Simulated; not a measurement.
# HfO2: relaxation and properties, part 3 of 3

This session takes HfO2 and sets out to relax cell and atoms.

DFT PBE, scalar-relativistic, plane waves, PAW. Earlier steps stand in the parts before.

## 4. Full relaxation

File input.yaml:

```yaml
crystal:
  lattice:
    - [5.285940989, 0.0, 0.0]
    - [0.0, 5.0675582484, 0.0]
    - [0.0, 0.0, 5.094292063]
  atoms:
    - { symbol: Hf, position: [0.0329743795, 0.266976625, 0.2413516036] }
    - { symbol: Hf, position: [0.4670256205, 0.266976625, 0.7413516036] }
    - { symbol: Hf, position: [0.5329743795, 0.733023375, 0.2413516036] }
    - { symbol: Hf, position: [0.9670256205, 0.733023375, 0.7413516036] }
    - { symbol: O, position: [0.3669482265, 0.069957334, 0.380273111] }
    - { symbol: O, position: [0.1330517735, 0.069957334, 0.880273111] }
    - { symbol: O, position: [0.7326814998, 0.4607514671, 0.4913752853] }
    - { symbol: O, position: [0.7673185002, 0.4607514671, 0.9913752853] }
    - { symbol: O, position: [0.2673185002, 0.5392485329, 0.9913752853] }
    - { symbol: O, position: [0.2326814998, 0.5392485329, 0.4913752853] }
    - { symbol: O, position: [0.8669482265, 0.930042666, 0.380273111] }
    - { symbol: O, position: [0.6330517735, 0.930042666, 0.880273111] }
basis:
  ecutwfc: 420
kpoints:
  mp_grid: { grid: [4, 6, 6] }
hamiltonian:
  xc: pbe
scf:
  occupations: { method: gaussian, width: 0.02 }
output:
  forces: true
  stress: true
  eigenvalues: true
  write_density: true
  write_potential: true
  elf: true
  volumetric_format: npy
relax:
  adjacent_minimum: "off"
  f_tol: 0.005
  max_steps: 80
  cell: { stress_tol: 0.05 }
```

Command:

```bash
> dft run input.yaml --threads 4 --pin off --max-ram 10240MiB --backend cpu --events-out ev --progress --plain --runs-dir out
```

What it wrote:

```text
Warning: RAYON_NUM_THREADS=4 ignored (pool sized by the plan → 4); use --threads N
Engine: dft, aarch64-unknown-linux-gnu
Pseudopotentials: kind: paw
Pseudopotential: Hf, paw, valence charge 26, recommended cutoff 420 eV (normal), Hf.paw
Pseudopotential: O, paw, valence charge 6, recommended cutoff 420 eV (normal), O.paw
Functional definition: PBE
  parameter kappa = 0.804
  parameter beta = 0.06672455060314922
  exchange = pbe_x(kappa = kappa, mu = beta*pi^2/3)
  correlation = pbe_c(beta = beta)
Crystal: 12 atoms, lattice volume = 136.460 Å³
Basis set: ecut = 420 eV, 2641 PW (Γ), exchange–correlation on 72×72×72 points (8 copies of the dense FFT grid, shifted against one another)
Bands: 92, of which v1, the nominal top of the filled ones, is band 76 counted from 1 (75 counted from 0)
Symmetry: 4 space group operations
Space group: Pca21 (ITA 29), of the structure as read, at distance tolerance 5.1e-5 Å
k-points: 48 of 144 (time reversal used)
Non-local potential: Hf, projectors of the file, l = 0: 3, l = 1: 2, l = 2: 2, l = 3: 3
Non-local potential: O, projectors of the file, l = 0: 2, l = 1: 2, l = 2: 1
PAW form: soft (Blöchl's): semilocal exchange-correlation on the pseudo side does not see the compensation charge
PAW one-centre angular grid: Hf, 590 points (default); XC on 64 Gauss nodes
PAW one-centre angular grid: O, 110 points (default); XC on 64 Gauss nodes
Initial density: superposition of atomic densities (neutral atoms: chi_scale 0, normalization atom), corrected by the library's trained network
Initial wavefunctions: pseudopotential atomic-orbital guess
Functional: x = pbe(κ = 0.804, μ = 0.2195149727645171), c = pbe(β = 0.06672455060314922)
SCF iter   1: F=—  HF=-67446.394284 eV  |F-HF|=—  |Δ(HF+E_count)|=         —  Δρ=3.42e-3  dr2=1.21e-2  ethr=1.77e-3  ⟨swp⟩=5.9  Hψ=13512  notcnv=0  defer=159
preconditioner: auto → Resta (q_TF=auto, 2.778 Å⁻¹)  ε∞=5.4  [insulator: Δε(μ)=4.392 eV  Ē_g=18.096 eV  σ=0.020 eV  W_gap=1.00  n_scr=56 (ndim 8)  ℏωp=38.1 eV  f_vac=0.041  D(μ)=0.00/eV (n_scr^D=0)  ε∞_Penn≈5.4]
SCF iter   2: F=—  HF=-67446.394371 eV  |F-HF|=—  |Δ(HF+E_count)|=   8.71e-5  Δρ=1.62e-3  dr2=1.48e-3  ethr=7.97e-6  ⟨swp⟩=2.0  Hψ=8282  notcnv=0  defer=454
SCF iter   3: F=—  HF=-67446.394901 eV  |F-HF|=—  |Δ(HF+E_count)|=   5.30e-4  Δρ=7.78e-4  dr2=4.93e-4  ethr=9.71e-7  ⟨swp⟩=2.0  Hψ=5089  notcnv=0  defer=454
SCF iter   4: F=—  HF=-67446.395164 eV  |F-HF|=—  |Δ(HF+E_count)|=   2.63e-4  Δρ=1.26e-4  dr2=2.54e-5  ethr=3.24e-7  ⟨swp⟩=2.0  Hψ=7017  notcnv=0  defer=454
SCF iter   5: F=—  HF=-67446.395419 eV  |F-HF|=—  |Δ(HF+E_count)|=   2.55e-4  Δρ=8.63e-5  dr2=8.16e-6  ethr=1.67e-8  ⟨swp⟩=2.0  Hψ=7611  notcnv=0  defer=454
SCF iter   6: F=—  HF=-67446.395415 eV  |F-HF|=—  |Δ(HF+E_count)|=   3.73e-6  Δρ=2.63e-5  dr2=7.10e-7  ethr=5.37e-9  ⟨swp⟩=2.0  Hψ=7589  notcnv=0  defer=454
SCF iter   7: F=-67446.395416 eV  HF=-67446.395416 eV  |F-HF|=6.55e-9  |Δ(HF+E_count)|=   5.00e-7  Δρ=8.27e-6  dr2=6.34e-8  ethr=6.58e-11  ⟨swp⟩=12.3  Hψ=34399  notcnv=0
SCF 1 converged in 7 iterations: F = -67446.395416 eV  dr2 = 6.34e-8
relax step   1: F+E_penalty+E_count = -67446.39541575 eV  Δ(F+E_penalty+E_count) = +0.000e0 eV  max|allowed force component| = 3.419e-2 eV/Å  Δτ_max = 0.0000 Å  P = +0.237 GPa  Ω = 136.460 Å³  (7 SCF iters, dr2 threshold 1.00e-7 eV, accepted)
Crystal: 12 atoms, lattice volume = 136.691 Å³
Basis set: ecut = 420 eV, 2649 PW (Γ), exchange–correlation on 72×72×72 points (8 copies of the dense FFT grid, shifted against one another)
Initial density: handed on by an earlier stage of this run
Initial wavefunctions: those handed on with the density
iter 1 solved again at ethr=1.94e-7 eV; its pass at ethr=3.10e-3 eV (dr2=2.95e-4 eV) is discarded
SCF iter   1: F=—  HF=-67446.394763 eV  |F-HF|=—  |Δ(HF+E_count)|=         —  Δρ=6.84e-4  dr2=2.80e-4  ethr=1.94e-7  ⟨swp⟩=3.3  Hψ=17682  notcnv=0
preconditioner: auto → Resta (q_TF=auto, 2.777 Å⁻¹)  ε∞=5.4  [insulator: Δε(μ)=4.360 eV  Ē_g=18.093 eV  σ=0.020 eV  W_gap=1.00  n_scr=56 (ndim 8)  ℏωp=38.1 eV  f_vac=0.044  D(μ)=0.00/eV (n_scr^D=0)  ε∞_Penn≈5.4]
SCF iter   2: F=—  HF=-67446.394964 eV  |F-HF|=—  |Δ(HF+E_count)|=   2.01e-4  Δρ=3.58e-4  dr2=7.28e-5  ethr=1.84e-7  ⟨swp⟩=1.9  Hψ=7567  notcnv=0
SCF iter   3: F=—  HF=-67446.394967 eV  |F-HF|=—  |Δ(HF+E_count)|=   3.54e-6  Δρ=1.05e-4  dr2=1.15e-5  ethr=4.79e-8  ⟨swp⟩=2.1  Hψ=5885  notcnv=0
SCF iter   4: F=—  HF=-67446.394967 eV  |F-HF|=—  |Δ(HF+E_count)|=   7.70e-7  Δρ=2.97e-5  dr2=1.05e-6  ethr=7.56e-9  ⟨swp⟩=2.0  Hψ=7296  notcnv=0
SCF iter   5: F=-67446.394967 eV  HF=-67446.394967 eV  |F-HF|=8.76e-8  |Δ(HF+E_count)|=   3.06e-7  Δρ=1.15e-5  dr2=1.26e-7  ethr=2.44e-10  ⟨swp⟩=12.3  Hψ=36446  notcnv=0
SCF 2 converged in 5 iterations: F = -67446.394967 eV  dr2 = 1.26e-7
relax step   2: F+E_penalty+E_count = -67446.39496685 eV  Δ(F+E_penalty+E_count) = +4.489e-4 eV  max|allowed force component| = 3.330e-2 eV/Å  Δτ_max = 0.0043 Å  P = -0.084 GPa  Ω = 136.691 Å³  energy of the carried Pulay correction = -1.157e-3 eV  (5 SCF iters, dr2 threshold 3.70e-7 eV, accepted)
Crystal: 12 atoms, lattice volume = 136.720 Å³
iter 1 solved again at ethr=4.68e-8 eV; its pass at ethr=3.10e-3 eV (dr2=7.11e-5 eV) is discarded
SCF iter   1: F=—  HF=-67446.395364 eV  |F-HF|=—  |Δ(HF+E_count)|=         —  Δρ=3.33e-4  dr2=7.31e-5  ethr=4.68e-8  ⟨swp⟩=3.0  Hψ=16869  notcnv=0
preconditioner: auto → Resta (q_TF=auto, 2.777 Å⁻¹)  ε∞=5.4  [insulator: Δε(μ)=4.359 eV  Ē_g=18.094 eV  σ=0.020 eV  W_gap=1.00  n_scr=56 (ndim 8)  ℏωp=38.1 eV  f_vac=0.044  D(μ)=0.00/eV (n_scr^D=0)  ε∞_Penn≈5.4]
SCF iter   2: F=—  HF=-67446.395576 eV  |F-HF|=—  |Δ(HF+E_count)|=   2.12e-4  Δρ=1.90e-4  dr2=2.59e-5  ethr=4.68e-8  ⟨swp⟩=1.0  Hψ=4417  notcnv=0
SCF iter   3: F=—  HF=-67446.395577 eV  |F-HF|=—  |Δ(HF+E_count)|=   4.68e-7  Δρ=4.53e-5  dr2=2.44e-6  ethr=1.70e-8  ⟨swp⟩=2.0  Hψ=6217  notcnv=0
SCF iter   4: F=-67446.395576 eV  HF=-67446.395576 eV  |F-HF|=2.13e-8  |Δ(HF+E_count)|=   3.20e-7  Δρ=1.33e-5  dr2=1.49e-7  ethr=3.20e-10  ⟨swp⟩=12.5  Hψ=36294  notcnv=0
SCF 3 converged in 4 iterations: F = -67446.395576 eV  dr2 = 1.49e-7
  Residual-converged pass: ⟨swp⟩=1.0  Hψ=4610  notcnv=0  max |occ|·‖R‖ = 7.0e-9 eV (tolerance 1.0e-8 eV)  dr2=1.49e-7  dr2_onsite=1.39e-8  max |Δocc| = 0.0e0
relax step   3: F+E_penalty+E_count = -67446.39557625 eV  Δ(F+E_penalty+E_count) = -6.094e-4 eV  max|allowed force component| = 2.699e-2 eV/Å  Δτ_max = 0.0027 Å  P = -0.085 GPa  Ω = 136.720 Å³  energy of the carried Pulay correction = -1.303e-3 eV  (4 SCF iters, dr2 threshold 4.86e-7 eV, accepted)
[... 11 lines left out ...]
relax step   4: F+E_penalty+E_count = -67446.39675590 eV  Δ(F+E_penalty+E_count) = -1.180e-3 eV  max|allowed force component| = 1.722e-2 eV/Å  Δτ_max = 0.0125 Å  P = +0.137 GPa  Ω = 136.751 Å³  energy of the carried Pulay correction = -1.458e-3 eV  (6 SCF iters, dr2 threshold 1.81e-7 eV, accepted)
[... 10 lines left out ...]
relax step   5: F+E_penalty+E_count = -67446.39631021 eV  Δ(F+E_penalty+E_count) = +4.457e-4 eV  max|allowed force component| = 7.996e-3 eV/Å  Δτ_max = 0.0059 Å  P = -0.010 GPa  Ω = 136.883 Å³  energy of the carried Pulay correction = -2.119e-3 eV  (6 SCF iters, dr2 threshold 7.38e-8 eV, accepted)
[... 10 lines left out ...]
relax step   6: F+E_penalty+E_count = -67446.39629576 eV  Δ(F+E_penalty+E_count) = +1.445e-5 eV  max|allowed force component| = 2.413e-3 eV/Å  Δτ_max = 0.0006 Å  P = -0.002 GPa  Ω = 136.887 Å³  energy of the carried Pulay correction = -2.140e-3 eV  (6 SCF iters, dr2 threshold 4.00e-9 eV, accepted)
Initial wavefunctions: pseudopotential atomic-orbital guess (no wavefunctions were taken with the density)
iter 1 solved again at ethr=1.15e-7 eV; its pass at ethr=3.10e-3 eV (dr2=1.75e-4 eV) is discarded
SCF iter   1: F=—  HF=-67446.398712 eV  |F-HF|=—  |Δ(HF+E_count)|=         —  Δρ=5.03e-5  dr2=2.89e-7  ethr=1.15e-7  ⟨swp⟩=3.1  Hψ=25981  notcnv=0
SCF iter   2: F=—  HF=-67446.398782 eV  |F-HF|=—  |Δ(HF+E_count)|=   7.06e-5  Δρ=2.52e-5  dr2=1.01e-7  ethr=1.90e-10  ⟨swp⟩=3.0  Hψ=9571  notcnv=0
SCF iter   3: F=—  HF=-67446.398785 eV  |F-HF|=—  |Δ(HF+E_count)|=   2.97e-6  Δρ=1.16e-5  dr2=1.53e-8  ethr=6.63e-11  ⟨swp⟩=2.0  Hψ=6567  notcnv=0
SCF iter   4: F=—  HF=-67446.398786 eV  |F-HF|=—  |Δ(HF+E_count)|=   7.46e-7  Δρ=7.50e-7  dr2=3.99e-10  ethr=1.01e-11  ⟨swp⟩=2.0  Hψ=7296  notcnv=0
SCF iter   5: F=-67446.398786 eV  HF=-67446.398786 eV  |F-HF|=2.62e-10  |Δ(HF+E_count)|=  2.04e-10  Δρ=3.23e-7  dr2=5.54e-11  ethr=1.00e-12  ⟨swp⟩=6.9  Hψ=24370  notcnv=0
SCF 7 converged in 5 iterations: F = -67446.398786 eV  dr2 = 5.54e-11
relax step   7: F+E_penalty+E_count = -67446.39878587 eV  Δ(F+E_penalty+E_count) = -2.490e-3 eV  max|allowed force component| = 2.543e-3 eV/Å  Δτ_max = 0.0000 Å  P = +0.023 GPa  Ω = 136.887 Å³  stress off target by 3.08e-2 GPa  SCF on the basis re-selected at this cell (its energy is not comparable with the rows above)  (5 SCF iters)
basis re-selected at this cell: Δ(F+E_penalty+E_count) = -2.490e-3 eV, ΔP = +0.024 GPa vs the last step (what re-selecting the basis moved, of the pressure what is left beyond the Pulay correction that the steps carried, after the strain that the cell walked since its last selection, with what the two solves' SCF thresholds leave and, on support functions, any second-order correction that the steps lacked; it is no measure of the basis error at this ecutwfc). This SCF's stress stands 3.08e-2 GPa from its target on what of the cell is left free (relax.cell.stress_tol is 5.00e-2 GPa) and its largest allowed force component is 2.54e-3 eV/Å (relax.f_tol is 5.00e-3 eV/Å): within both
SCF converged after 5 iterations
Free energy (F): -67446.398786 eV
Harris-Foulkes:  -67446.398786 eV  (|F-HF|=2.62e-10)
Internal energy: -67446.398786 eV  (E = F + TS)
E sigma→0 (E₀):  -67446.398786 eV
Fermi energy:    16.659071 eV
--- Per-component energies (eV) ---
  E_band       = 48.720519
  E_kinetic    = 3083.607641
  E_local      = -23827.269870  (includes V_loc(G=0)·N_el)
  E_nonlocal   = -4588.620335
  E_hartree    = 10890.966475
  E_xc         = -1790.020169
  E_vxc        = -1817.715538  (∫ρ·V_xc dr)
  E_paw        = -28972.326150  (= ΣΔE_a)
  E_vpaw       = 5416.764865  (= ΣTr[D̂ρ^β])
  E_aug_tail   = 0.019796  (compensation charges beyond the density's cutoff)
  E_ewald      = -22242.756175
  E_smearing   = -0.000000  (= −TS)
  E_closure    = 0.000000  (closes the sum)
  Σ components = -67446.398786   (vs F -67446.398786, Δ=0.00e0)
--- Forces (eV/Å), atoms counted from 1 ---
  atom   1  Hf    -0.00070209     0.00254303     0.00021077
  atom   2  Hf     0.00070209     0.00254303     0.00021077
  atom   3  Hf    -0.00070209    -0.00254303     0.00021077
  atom   4  Hf     0.00070209    -0.00254303     0.00021077
  atom   5  O      0.00048392     0.00032061     0.00085581
  atom   6  O     -0.00048392     0.00032061     0.00085581
  atom   7  O      0.00013857    -0.00049375    -0.00106709
  atom   8  O     -0.00013857    -0.00049375    -0.00106709
  atom   9  O     -0.00013857     0.00049375    -0.00106709
  atom  10  O      0.00013857     0.00049375    -0.00106709
  atom  11  O      0.00048392    -0.00032061     0.00085581
  atom  12  O     -0.00048392    -0.00032061     0.00085581
  max |Σ_I F_I| component: 2.02e-6 eV/Å
--- Stress (GPa, compression-positive) ---
        0.023505      -0.000000      -0.000000
       -0.000000       0.013688       0.000000
       -0.000000       0.000000       0.030782
  P = ⅓ Tr σ = 0.0227 GPa (0.227 kbar)
--- Band table (eV; the first three rows and the last of 48) ---
  k-point 0: bands = ["-46.0417", "-46.0249", "-46.0248", "-46.0231", "-15.0563", "-15.0312", "-15.0281", "-14.8023", "-14.7667", "-14.7428", "-14.7303", "-14.7285", "-14.7212", "-14.6232", "-14.6184", "-14.6176", "-3.5971", "-2.2515", "-2.0734", "-2.0392", "-1.6272", "-1.5568", "-1.4653", "-1.4304", "4.0719", "4.0746", "4.0787", "4.0799", "4.0818", "4.0851", "4.0859", "4.0870", "4.0882", "4.0920", "4.0946", "4.0955", "4.0969", "4.1006", "4.1028", "4.1037", "4.1075", "4.1078", "4.1091", "4.1131", "4.1190", "4.1228", "4.1231", "4.1266", "4.1446", "4.1561", "4.1574", "4.2316", "9.0540", "9.1317", "9.2818", "9.9186", "10.0865", "10.1347", "11.3678", "11.4160", "11.4705", "11.4863", "11.9617", "12.2625", "12.3402", "12.6221", "12.6766", "12.8636", "13.0816", "13.2522", "13.3499", "13.5099", "13.7837", "14.2900", "14.4021", "14.4748", "19.3084", "19.5555", "19.7107", "20.0511", "20.1377", "20.2957", "20.3135", "20.3359", "20.6541", "21.1000", "21.5502", "21.5933", "21.8595", "21.9040", "22.6291", "22.7392"]
  k-point 1: bands = ["-46.0404", "-46.0249", "-46.0248", "-46.0243", "-15.0323", "-15.0176", "-15.0126", "-14.8262", "-14.7609", "-14.7488", "-14.7487", "-14.7284", "-14.7025", "-14.6416", "-14.6303", "-14.6252", "-3.4860", "-2.2370", "-2.1090", "-2.0545", "-1.6909", "-1.5472", "-1.4659", "-1.4598", "4.0703", "4.0755", "4.0762", "4.0804", "4.0830", "4.0838", "4.0864", "4.0878", "4.0893", "4.0917", "4.0938", "4.0958", "4.0963", "4.0994", "4.1028", "4.1042", "4.1064", "4.1093", "4.1127", "4.1154", "4.1205", "4.1218", "4.1225", "4.1248", "4.1429", "4.1560", "4.1576", "4.2237", "9.1860", "9.2034", "9.3629", "9.9639", "10.1817", "10.3766", "11.1451", "11.2023", "11.3965", "11.5563", "11.7718", "12.2249", "12.3275", "12.5224", "12.6442", "13.0198", "13.1148", "13.3303", "13.4069", "13.4991", "13.4995", "14.2371", "14.3568", "14.4064", "19.2224", "19.5492", "19.6430", "20.0351", "20.1154", "20.3238", "20.3615", "20.5037", "20.7461", "21.2632", "21.6520", "21.6869", "21.8350", "21.9600", "22.6509", "22.7416"]
  k-point 2: bands = ["-46.0370", "-46.0278", "-46.0249", "-46.0248", "-14.9868", "-14.9675", "-14.9630", "-14.8809", "-14.7978", "-14.7581", "-14.7471", "-14.7404", "-14.6857", "-14.6732", "-14.6488", "-14.6424", "-3.1794", "-2.3378", "-2.1983", "-2.0944", "-1.7233", "-1.5395", "-1.5226", "-1.4734", "4.0685", "4.0716", "4.0787", "4.0794", "4.0805", "4.0832", "4.0852", "4.0858", "4.0934", "4.0941", "4.0959", "4.0964", "4.0966", "4.1001", "4.1025", "4.1035", "4.1097", "4.1105", "4.1127", "4.1146", "4.1193", "4.1206", "4.1254", "4.1259", "4.1431", "4.1522", "4.1630", "4.2030", "9.2310", "9.5201", "9.9922", "9.9943", "10.3470", "10.7435", "10.7703", "10.8638", "11.0731", "11.5470", "11.7614", "11.9750", "12.3787", "12.3975", "12.6819", "12.7014", "12.7627", "13.0862", "13.4935", "13.5166", "13.8777", "14.1965", "14.2658", "14.2847", "19.0466", "19.3080", "19.5759", "19.8358", "20.3264", "20.3593", "20.4189", "20.5253", "21.5576", "21.6580", "21.7285", "21.7547", "21.8647", "22.0968", "22.5395", "23.0310"]
  k-point 47: bands = ["-46.0286", "-46.0286", "-46.0286", "-46.0286", "-15.0325", "-15.0325", "-15.0325", "-15.0325", "-14.6836", "-14.6836", "-14.6836", "-14.6836", "-14.6561", "-14.6561", "-14.6561", "-14.6561", "-2.5265", "-2.5265", "-2.5265", "-2.5265", "-1.5049", "-1.5049", "-1.5049", "-1.5049", "4.0737", "4.0737", "4.0737", "4.0737", "4.0869", "4.0869", "4.0869", "4.0869", "4.0956", "4.0956", "4.0956", "4.0956", "4.0988", "4.0988", "4.0988", "4.0988", "4.1118", "4.1118", "4.1118", "4.1118", "4.1250", "4.1250", "4.1250", "4.1250", "4.1524", "4.1524", "4.1524", "4.1524", "10.2672", "10.2672", "10.2672", "10.2672", "10.6734", "10.6734", "10.6734", "10.6734", "11.6604", "11.6604", "11.6604", "11.6604", "12.3656", "12.3656", "12.3656", "12.3656", "13.0088", "13.0088", "13.0088", "13.0088", "13.6566", "13.6566", "13.6566", "13.6566", "19.0819", "19.0819", "19.0819", "19.0819", "20.2728", "20.2728", "20.2728", "20.2728", "21.2672", "21.2672", "21.2672", "21.2672", "22.9658", "22.9658", "22.9658", "22.9658"]
--- Relaxed structure (6 steps of the walk, 6 accepted, 1 SCFs on fresh bases) ---
  F+E_penalty+E_count = -67446.39878587 eV   max|allowed force component| = 2.543e-3 eV/Å   (the final SCF, on the basis selected at the relaxed cell)
  cell:  # Å, volume = 136.8869 Å³
    - [5.293802725697244, -9.684670200108648e-20, -8.206818856257866e-19]
    - [-9.284558881327734e-20, 5.06923080583673, 8.283050306598508e-34]
    - [-7.909269560313881e-19, 8.326747393117248e-34, 5.100963437557043]
  atoms:
    - { symbol: Hf, position: [0.03261511354565751, 0.2662881851701465, 0.23998563069711062] }
    - { symbol: Hf, position: [0.4673848864543425, 0.2662881851701465, 0.7399856306971107] }
    - { symbol: Hf, position: [0.5326151135456576, 0.7337118148298538, 0.23998563069711062] }
    - { symbol: Hf, position: [0.9673848864543423, 0.7337118148298538, 0.7399856306971107] }
    - { symbol: O, position: [0.3653937601754217, 0.06759581243686999, 0.383152823746238] }
    - { symbol: O, position: [0.13460623982457828, 0.06759581243686999, 0.883152823746238] }
    - { symbol: O, position: [0.7291834569669149, 0.46281217533940444, 0.4898615454566517] }
    - { symbol: O, position: [0.7708165430330853, 0.46281217533940444, 0.9898615454566516] }
    - { symbol: O, position: [0.27081654303308506, 0.5371878246605957, 0.9898615454566516] }
    - { symbol: O, position: [0.22918345696691494, 0.5371878246605957, 0.4898615454566517] }
    - { symbol: O, position: [0.8653937601754219, 0.9324041875631304, 0.383152823746238] }
    - { symbol: O, position: [0.6346062398245783, 0.9324041875631304, 0.883152823746238] }
```

Wall time 2.5 min (4 threads of Arm Neoverse V1, shared host); peak memory 0.81 GiB.

Relaxation path:

| step | E - E(step 1) (eV/cell) | largest force component (eV/Å) | pressure (GPa) | volume (Å³) |
| --- | --- | --- | --- | --- |
| 1 | 0.0000 | 0.0342 | 0.24 | 136.46 |
| 2 | 0.0004 | 0.0333 | -0.08 | 136.69 |
| 3 | -0.0002 | 0.0270 | -0.08 | 136.72 |
| 4 | -0.0013 | 0.0172 | 0.14 | 136.75 |
| 5 | -0.0009 | 0.0080 | -0.01 | 136.88 |
| 6 | -0.0009 | 0.0024 | 0.00 | 136.89 |
| 7 | -0.0034 | 0.0025 | 0.02 | 136.89 |

Step 1 is the start. Step 7 repeats the geometry before it on a plane-wave basis chosen anew for that cell, so its energy need not be comparable with the rows above.

|  | before | after | change |
| --- | --- | --- | --- |
| a (Å) | 5.286 | 5.294 | +0.1 % |
| b (Å) | 5.068 | 5.069 | 0.0 % |
| c (Å) | 5.094 | 5.101 | +0.1 % |
| volume (Å³/atom) | 11.37 | 11.41 | +0.3 % |
| shortest distance (Å) | 2.046 | 2.045 | -0.1 % |
| space group (0.01 Å) | Pca2_1 | Pca2_1 | same |

The run keeps the 4 symmetry operations of the start, so it could not have lowered the symmetry.

Density in a lattice plane of the grid's cell (edges 5.29 and 5.10 Å, at 0.068 of the third edge), which holds O.

Ten even steps from '0' (0.06 e/Å³) to '9' (7.06 e/Å³):
```
125663100000001110000000
147995200000011111000000
137985200000011111000000
024543100000011110000000
001111000000000000000000
000000000000000000000000
000000000000000000000000
000000000000000000000000
000000000000000000000000
000000012221000000000000
000000136652100000001110
000000259974100000011111
000000258973100000011111
000000135542000000001111
000000011110000000000000
000000000000000000000000
000000000000000000000000
000000000000000000000000
000000000000000000000000
012221000000000000000000
```
Columns run along the first of these edges and rows up along the second, over one cell in 24 and 20 even steps from the bottom left corner. Atoms in the plane (fractional): O at (0.37, 0.38), O at (0.13, 0.88).

ELF in the same plane.

Ten even steps from '0' (0.03) to '9' (0.82):
```
999889983001478998630026
997458983001468999741027
997569982001357999741027
999999961011235788631026
789998630011123455420014
357765310011111122100001
012221000001000000000000
000000123221000000011110
100002578775310000235543
310026899999741001468876
410137998799862003689987
410148985479962004799997
210037996579962014799975
211026999899852003688753
111013689998741002455432
111001356775310000122111
010000012221000000000000
012222100000001211000000
356777520000134553200001
799999862001367886420014
```
Columns run along the first of these edges and rows up along the second, over one cell in 24 and 20 even steps from the bottom left corner. Atoms in the plane (fractional): O at (0.37, 0.38), O at (0.13, 0.88).

Both are smooth fields of the valence electrons: close to the nuclei they are not physical.

Outside the cores ELF peaks at 0.84 in the shell around O, 0.6 Å from O.

## 5. What came out

The summary covers parts 1 to 3. Changes of volume or cell count from the first structure of part 1.

| quantity | value |
| --- | --- |
| relaxed cell | a = 5.294 Å, b = 5.069 Å, c = 5.101 Å, α = 90.00°, β = 90.00°, γ = 90.00° |
| space group (0.01 Å) | Pca2_1 (No. 29) |
| volume | 11.41 Å³/atom |
| formation energy (elements from runs with the same settings, not shown) | -3.43 eV/atom |

What this shows: Relaxation raised the volume by 4.1 %. Spin-orbit coupling is left out, which matters for the bands of Hf.
